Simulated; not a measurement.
# SrO: biaxial against axial strain

The task, for SrO: strain the cell in the xy plane and along z independently.

Computed with an electronic-structure code (DFT r2SCAN, scalar-relativistic, plane waves, PAW, unless a step's input says otherwise).

## (1) The system as given

It takes space group Fm-3m (No. 225, cubic). The conventional cell has a = 5.160 Å, b = 5.160 Å, c = 5.160 Å, α = 90.00°, β = 90.00°, γ = 90.00°. Around Sr (site symmetry m-3m) lie 6 O at 2.58 Å. O (site symmetry m-3m) is surrounded by 6 Sr at 2.58 Å.

Coordinates:

```cif
data_structure
_symmetry_space_group_name_H-M 'P 1'
_symmetry_Int_Tables_number 1
_cell_length_a 3.6489
_cell_length_b 3.6489
_cell_length_c 3.6489
_cell_angle_alpha 60.000
_cell_angle_beta 60.000
_cell_angle_gamma 60.000
_cell_volume 34.35
loop_
_atom_site_label
_atom_site_type_symbol
_atom_site_fract_x
_atom_site_fract_y
_atom_site_fract_z
_atom_site_occupancy
Sr1 Sr 0.00000 0.00000 0.00000 1
O1 O 0.50000 0.50000 0.50000 1
```

It is the result of an earlier relaxation at this level (volume 17.18 Å³/atom; gap on the mesh: 3.80 eV).

## (2) Zero of energy

The reference gives a free energy of -4127.0553 eV, pressure -0.03 GPa, largest force 0.000 eV/Å and gap on the mesh 3.80 eV. It was computed beforehand with the settings of the runs below.

## (3) Next: biaxial against axial strain

The cell is strained by p along both x and y and by q along z, with fractional coordinates fixed.

## (4) Point p = -0.030, q = -0.030

Input file input.yaml:

```yaml
crystal:
  lattice:
    - [0.0, 2.5027432598, 2.5027432598]
    - [2.5027432598, 0.0, 2.5027432598]
    - [2.5027432598, 2.5027432598, 0.0]
  atoms:
    - { symbol: Sr, position: [0.0, 0.0, 0.0] }
    - { symbol: O, position: [0.5, 0.5, 0.5] }
basis:
  ecutwfc: 500
kpoints:
  mp_grid: { grid: [8, 8, 8] }
hamiltonian:
  xc: r2scan
scf:
  occupations: { method: gaussian, width: 0.05 }
output:
  forces: true
  stress: true
  eigenvalues: true
```

Log, shortened:

```text
Warning: RAYON_NUM_THREADS=1 ignored (pool sized by the plan → 1); use --threads N
[...]
Pseudopotentials: kind: paw
Pseudopotential: Sr, paw, valence charge 10, recommended cutoff 500 eV (meta_gga), Sr.paw
Pseudopotential: O, paw, valence charge 6, recommended cutoff 500 eV (meta_gga), O.paw
Functional definition: r2SCAN
[...]
Crystal: 2 atoms, lattice volume = 31.353 Å³
Basis set: ecut = 500 eV, 821 PW (Γ), exchange–correlation on 108×108×108 points (64 copies of the dense FFT grid, shifted against one another)
Bands: 12, of which v1, the nominal top of the filled ones, is band 8 counted from 1 (7 counted from 0)
Symmetry: 48 space group operations
Space group: Fm-3m (ITA 225), of the structure as read, at distance tolerance 3.2e-5 Å
k-points: 29 of 512
[...]
SCF iter   1: F=—  HF=-4126.870936 eV  |F-HF|=—  |Δ(HF+E_count)|=         —  Δρ=8.54e-3  dr2=2.92e-2  dr2_τ=6.91e-2  ethr=1.77e-3  ⟨swp⟩=8.3  Hψ=2753  notcnv=0
[...]
SCF iter   7: F=-4126.965516 eV  HF=-4126.965516 eV  |F-HF|=1.59e-8  |Δ(HF+E_count)|=   2.11e-8  Δρ=8.47e-6  dr2=2.27e-8  dr2_τ=8.73e-10  ethr=6.25e-10  ⟨swp⟩=5.6  Hψ=1452  notcnv=0
[...]
SCF converged after 7 iterations
Free energy (F): -4126.965516 eV
[...]
E sigma→0 (E₀):  -4126.965516 eV
Fermi energy:    10.399437 eV
[...]
--- Forces (eV/Å), atoms counted from 1 ---
  atom   1  Sr    -0.00000000     0.00000000     0.00000000
  atom   2  O      0.00000000    -0.00000000    -0.00000000
[...]
--- Stress (GPa, compression-positive) ---
       10.455436       0.000000       0.000000
       -0.000000      10.455436       0.000000
       -0.000000      -0.000000      10.455436
  P = ⅓ Tr σ = 10.4554 GPa (104.554 kbar)
--- Band table (eV; the first three rows and the last of 29) ---
  k-point 0: bands = ["-24.5306", "-7.5710", "-5.4507", "-5.4507", "-5.4507", "8.5265", "8.5265", "8.5265", "13.8379", "15.5501", "15.5501", "15.5501"]
[...]
```

Run time: 2.6 s. Hardware: 1 thread of an Arm CPU, shared host; peak memory 0.34 GiB.

## (5) Point p = -0.030, q = -0.015

Changes to input.yaml since step 4:

```diff
@@ -2,4 +2,4 @@
   lattice:
-    - [0.0, 2.5027432598, 2.5027432598]
-    - [2.5027432598, 0.0, 2.5027432598]
+    - [0.0, 2.5027432598, 2.5414454751]
+    - [2.5027432598, 0.0, 2.5414454751]
     - [2.5027432598, 2.5027432598, 0.0]
```

Log, shortened:

```text
Warning: RAYON_NUM_THREADS=1 ignored (pool sized by the plan → 1); use --threads N
[...]
[... 4 set-up lines as earlier in the session ...]
[...]
Crystal: 2 atoms, lattice volume = 31.838 Å³
Basis set: ecut = 500 eV, 837 PW (Γ), exchange–correlation on 108×108×108 points (64 copies of the dense FFT grid, shifted against one another)
Bands: 12, of which v1, the nominal top of the filled ones, is band 8 counted from 1 (7 counted from 0)
Symmetry: 16 space group operations
Space group: I4/mmm (ITA 139), of the structure as read, at distance tolerance 3.2e-5 Å
k-points: 59 of 512
[...]
SCF iter   1: F=—  HF=-4126.899006 eV  |F-HF|=—  |Δ(HF+E_count)|=         —  Δρ=8.53e-3  dr2=2.99e-2  dr2_τ=6.67e-2  ethr=1.77e-3  ⟨swp⟩=8.7  Hψ=5695  notcnv=0
[...]
SCF iter   7: F=-4126.990926 eV  HF=-4126.990926 eV  |F-HF|=1.76e-8  |Δ(HF+E_count)|=   1.38e-8  Δρ=8.76e-6  dr2=2.50e-8  dr2_τ=8.83e-10  ethr=6.25e-10  ⟨swp⟩=5.8  Hψ=3267  notcnv=0
[...]
SCF converged after 7 iterations
Free energy (F): -4126.990926 eV
[...]
E sigma→0 (E₀):  -4126.990926 eV
Fermi energy:    10.225487 eV
[...]
--- Forces (eV/Å), atoms counted from 1 ---
  atom   1  Sr    -0.00000000     0.00000000     0.00000000
  atom   2  O      0.00000000     0.00000000    -0.00000000
[...]
--- Stress (GPa, compression-positive) ---
        9.465621       0.000000       0.000000
        0.000000       9.465621      -0.000000
        0.000000       0.000000       6.456598
  P = ⅓ Tr σ = 8.4626 GPa (84.626 kbar)
--- Band table (eV; the first three rows and the last of 59) ---
  k-point 0: bands = ["-24.7608", "-7.7358", "-5.7089", "-5.6999", "-5.6999", "8.3023", "8.3674", "8.3674", "13.5210", "15.2547", "15.3782", "15.3782"]
[...]
```

It took 4.3 s on 1 thread of an Arm CPU, shared host; peak memory 0.36 GiB.

## (6) p = -0.030, q = 0.000

Changes to input.yaml since step 5:

```diff
@@ -2,4 +2,4 @@
   lattice:
-    - [0.0, 2.5027432598, 2.5414454751]
-    - [2.5027432598, 0.0, 2.5414454751]
+    - [0.0, 2.5027432598, 2.5801476905]
+    - [2.5027432598, 0.0, 2.5801476905]
     - [2.5027432598, 2.5027432598, 0.0]
```

Log, shortened:

```text
[...]
SCF converged after 7 iterations
Free energy (F): -4127.005258 eV
[...]
E sigma→0 (E₀):  -4127.005258 eV
Fermi energy:    10.057192 eV
[...]
--- Forces (eV/Å), atoms counted from 1 ---
  atom   1  Sr    -0.00000000     0.00000000     0.00000000
  atom   2  O      0.00000000     0.00000000     0.00000000
[...]
--- Stress (GPa, compression-positive) ---
        8.539545       0.000000       0.000000
        0.000000       8.539545       0.000000
        0.000000       0.000000       3.114139
  P = ⅓ Tr σ = 6.7311 GPa (67.311 kbar)
--- Band table (eV; the first three rows and the last of 59) ---
  k-point 0: bands = ["-24.9841", "-7.8958", "-5.9618", "-5.9398", "-5.9398", "8.0919", "8.2112", "8.2112", "13.1996", "14.9710", "15.2138", "15.2138"]
[...]
```

It took 4.3 s on 1 thread of an Arm CPU, shared host; peak memory 0.36 GiB.

## (7) p = -0.030, q = 0.015

Changes to input.yaml since step 6:

```diff
@@ -2,4 +2,4 @@
   lattice:
-    - [0.0, 2.5027432598, 2.5801476905]
-    - [2.5027432598, 0.0, 2.5801476905]
+    - [0.0, 2.5027432598, 2.6188499059]
+    - [2.5027432598, 0.0, 2.6188499059]
     - [2.5027432598, 2.5027432598, 0.0]
```

Log, shortened:

```text
Warning: RAYON_NUM_THREADS=1 ignored (pool sized by the plan → 1); use --threads N
[...]
[... 4 set-up lines as earlier in the session ...]
[...]
Crystal: 2 atoms, lattice volume = 32.808 Å³
Basis set: ecut = 500 eV, 853 PW (Γ), exchange–correlation on 108×108×108 points (64 copies of the dense FFT grid, shifted against one another)
Bands: 12, of which v1, the nominal top of the filled ones, is band 8 counted from 1 (7 counted from 0)
[... 2 set-up lines as earlier in the session ...]
k-points: 59 of 512
[...]
SCF iter   1: F=—  HF=-4126.922645 eV  |F-HF|=—  |Δ(HF+E_count)|=         —  Δρ=8.35e-3  dr2=2.99e-2  dr2_τ=6.26e-2  ethr=1.77e-3  ⟨swp⟩=8.6  Hψ=5690  notcnv=0
[...]
SCF iter   7: F=-4127.010343 eV  HF=-4127.010343 eV  |F-HF|=2.10e-8  |Δ(HF+E_count)|=   2.90e-9  Δρ=9.12e-6  dr2=2.86e-8  dr2_τ=9.58e-10  ethr=6.25e-10  ⟨swp⟩=5.9  Hψ=3398  notcnv=0
[...]
SCF converged after 7 iterations
Free energy (F): -4127.010343 eV
[...]
E sigma→0 (E₀):  -4127.010343 eV
Fermi energy:    9.894294 eV
[...]
--- Forces (eV/Å), atoms counted from 1 ---
  atom   1  Sr    -0.00000000    -0.00000000     0.00000000
  atom   2  O      0.00000000     0.00000000     0.00000000
[...]
--- Stress (GPa, compression-positive) ---
        7.673855       0.000000       0.000000
        0.000000       7.673855       0.000000
        0.000000       0.000000       0.335638
  P = ⅓ Tr σ = 5.2278 GPa (52.278 kbar)
--- Band table (eV; the first three rows and the last of 59) ---
  k-point 0: bands = ["-25.2006", "-8.0511", "-6.2091", "-6.1708", "-6.1708", "7.8935", "8.0580", "8.0580", "12.8765", "14.6982", "15.0564", "15.0564"]
[...]
```

It took 4.3 s on 1 thread of an Arm CPU, shared host; peak memory 0.36 GiB.

## (8) p = -0.030, q = 0.030

Changes to input.yaml since step 7:

```diff
@@ -2,4 +2,4 @@
   lattice:
-    - [0.0, 2.5027432598, 2.6188499059]
-    - [2.5027432598, 0.0, 2.6188499059]
+    - [0.0, 2.5027432598, 2.6575521212]
+    - [2.5027432598, 0.0, 2.6575521212]
     - [2.5027432598, 2.5027432598, 0.0]
```

Log, shortened:

```text
Warning: RAYON_NUM_THREADS=1 ignored (pool sized by the plan → 1); use --threads N
[...]
[... 4 set-up lines as earlier in the session ...]
[...]
Crystal: 2 atoms, lattice volume = 33.292 Å³
Basis set: ecut = 500 eV, 869 PW (Γ), exchange–correlation on 108×108×108 points (64 copies of the dense FFT grid, shifted against one another)
Bands: 12, of which v1, the nominal top of the filled ones, is band 8 counted from 1 (7 counted from 0)
[... 2 set-up lines as earlier in the session ...]
k-points: 59 of 512
[...]
SCF iter   1: F=—  HF=-4126.921814 eV  |F-HF|=—  |Δ(HF+E_count)|=         —  Δρ=8.29e-3  dr2=3.01e-2  dr2_τ=6.10e-2  ethr=1.77e-3  ⟨swp⟩=8.6  Hψ=5667  notcnv=0
[...]
SCF iter   7: F=-4127.007775 eV  HF=-4127.007775 eV  |F-HF|=2.32e-8  |Δ(HF+E_count)|=   2.44e-9  Δρ=9.45e-6  dr2=3.09e-8  dr2_τ=1.04e-9  ethr=6.25e-10  ⟨swp⟩=6.0  Hψ=3479  notcnv=0
[...]
SCF converged after 7 iterations
Free energy (F): -4127.007775 eV
[...]
E sigma→0 (E₀):  -4127.007775 eV
Fermi energy:    9.736536 eV
[...]
--- Forces (eV/Å), atoms counted from 1 ---
  atom   1  Sr    -0.00000000     0.00000000     0.00000000
  atom   2  O      0.00000000     0.00000000     0.00000000
[...]
--- Stress (GPa, compression-positive) ---
        6.864858       0.000000       0.000000
        0.000000       6.864858       0.000000
        0.000000       0.000000      -1.961706
  P = ⅓ Tr σ = 3.9227 GPa (39.227 kbar)
--- Band table (eV; the first three rows and the last of 59) ---
  k-point 0: bands = ["-25.4104", "-8.2023", "-6.4505", "-6.3934", "-6.3934", "7.7057", "7.9077", "7.9077", "12.5543", "14.4359", "14.9054", "14.9054"]
[...]
```

Run time: 4.3 s. Hardware: 1 thread of an Arm CPU, shared host; peak memory 0.37 GiB.

## (9) p = -0.015, q = -0.030

Changes to input.yaml since step 8:

```diff
@@ -2,5 +2,5 @@
   lattice:
-    - [0.0, 2.5027432598, 2.6575521212]
-    - [2.5027432598, 0.0, 2.6575521212]
-    - [2.5027432598, 2.5027432598, 0.0]
+    - [0.0, 2.5414454751, 2.5027432598]
+    - [2.5414454751, 0.0, 2.5027432598]
+    - [2.5414454751, 2.5414454751, 0.0]
   atoms:
```

Log, shortened:

```text
Warning: RAYON_NUM_THREADS=1 ignored (pool sized by the plan → 1); use --threads N
[...]
[... 4 set-up lines as earlier in the session ...]
[...]
Crystal: 2 atoms, lattice volume = 32.330 Å³
Basis set: ecut = 500 eV, 853 PW (Γ), exchange–correlation on 108×108×108 points (64 copies of the dense FFT grid, shifted against one another)
Bands: 12, of which v1, the nominal top of the filled ones, is band 8 counted from 1 (7 counted from 0)
[... 2 set-up lines as earlier in the session ...]
k-points: 59 of 512
[...]
SCF iter   1: F=—  HF=-4126.924604 eV  |F-HF|=—  |Δ(HF+E_count)|=         —  Δρ=8.50e-3  dr2=3.04e-2  dr2_τ=6.43e-2  ethr=1.77e-3  ⟨swp⟩=8.8  Hψ=5749  notcnv=0
[...]
SCF iter   7: F=-4127.013837 eV  HF=-4127.013837 eV  |F-HF|=2.15e-8  |Δ(HF+E_count)|=  4.05e-10  Δρ=9.28e-6  dr2=2.91e-8  dr2_τ=9.46e-10  ethr=6.25e-10  ⟨swp⟩=5.9  Hψ=3424  notcnv=0
[...]
SCF converged after 7 iterations
Free energy (F): -4127.013837 eV
[...]
E sigma→0 (E₀):  -4127.013837 eV
Fermi energy:    10.052504 eV
[...]
--- Forces (eV/Å), atoms counted from 1 ---
  atom   1  Sr    -0.00000000     0.00000000    -0.00000000
  atom   2  O      0.00000000     0.00000000     0.00000000
[...]
--- Stress (GPa, compression-positive) ---
        5.560525       0.000000       0.000000
        0.000000       5.560525       0.000000
        0.000000       0.000000       8.478970
  P = ⅓ Tr σ = 6.5333 GPa (65.333 kbar)
--- Band table (eV; the first three rows and the last of 59) ---
  k-point 0: bands = ["-24.9906", "-7.8969", "-5.9555", "-5.9555", "-5.9478", "8.1457", "8.1457", "8.2111", "13.2187", "15.0848", "15.0848", "15.2048"]
[...]
```

Wall time 4.2 s (1 thread of an Arm CPU, shared host); peak memory 0.36 GiB.

[end of part 1 of 2]
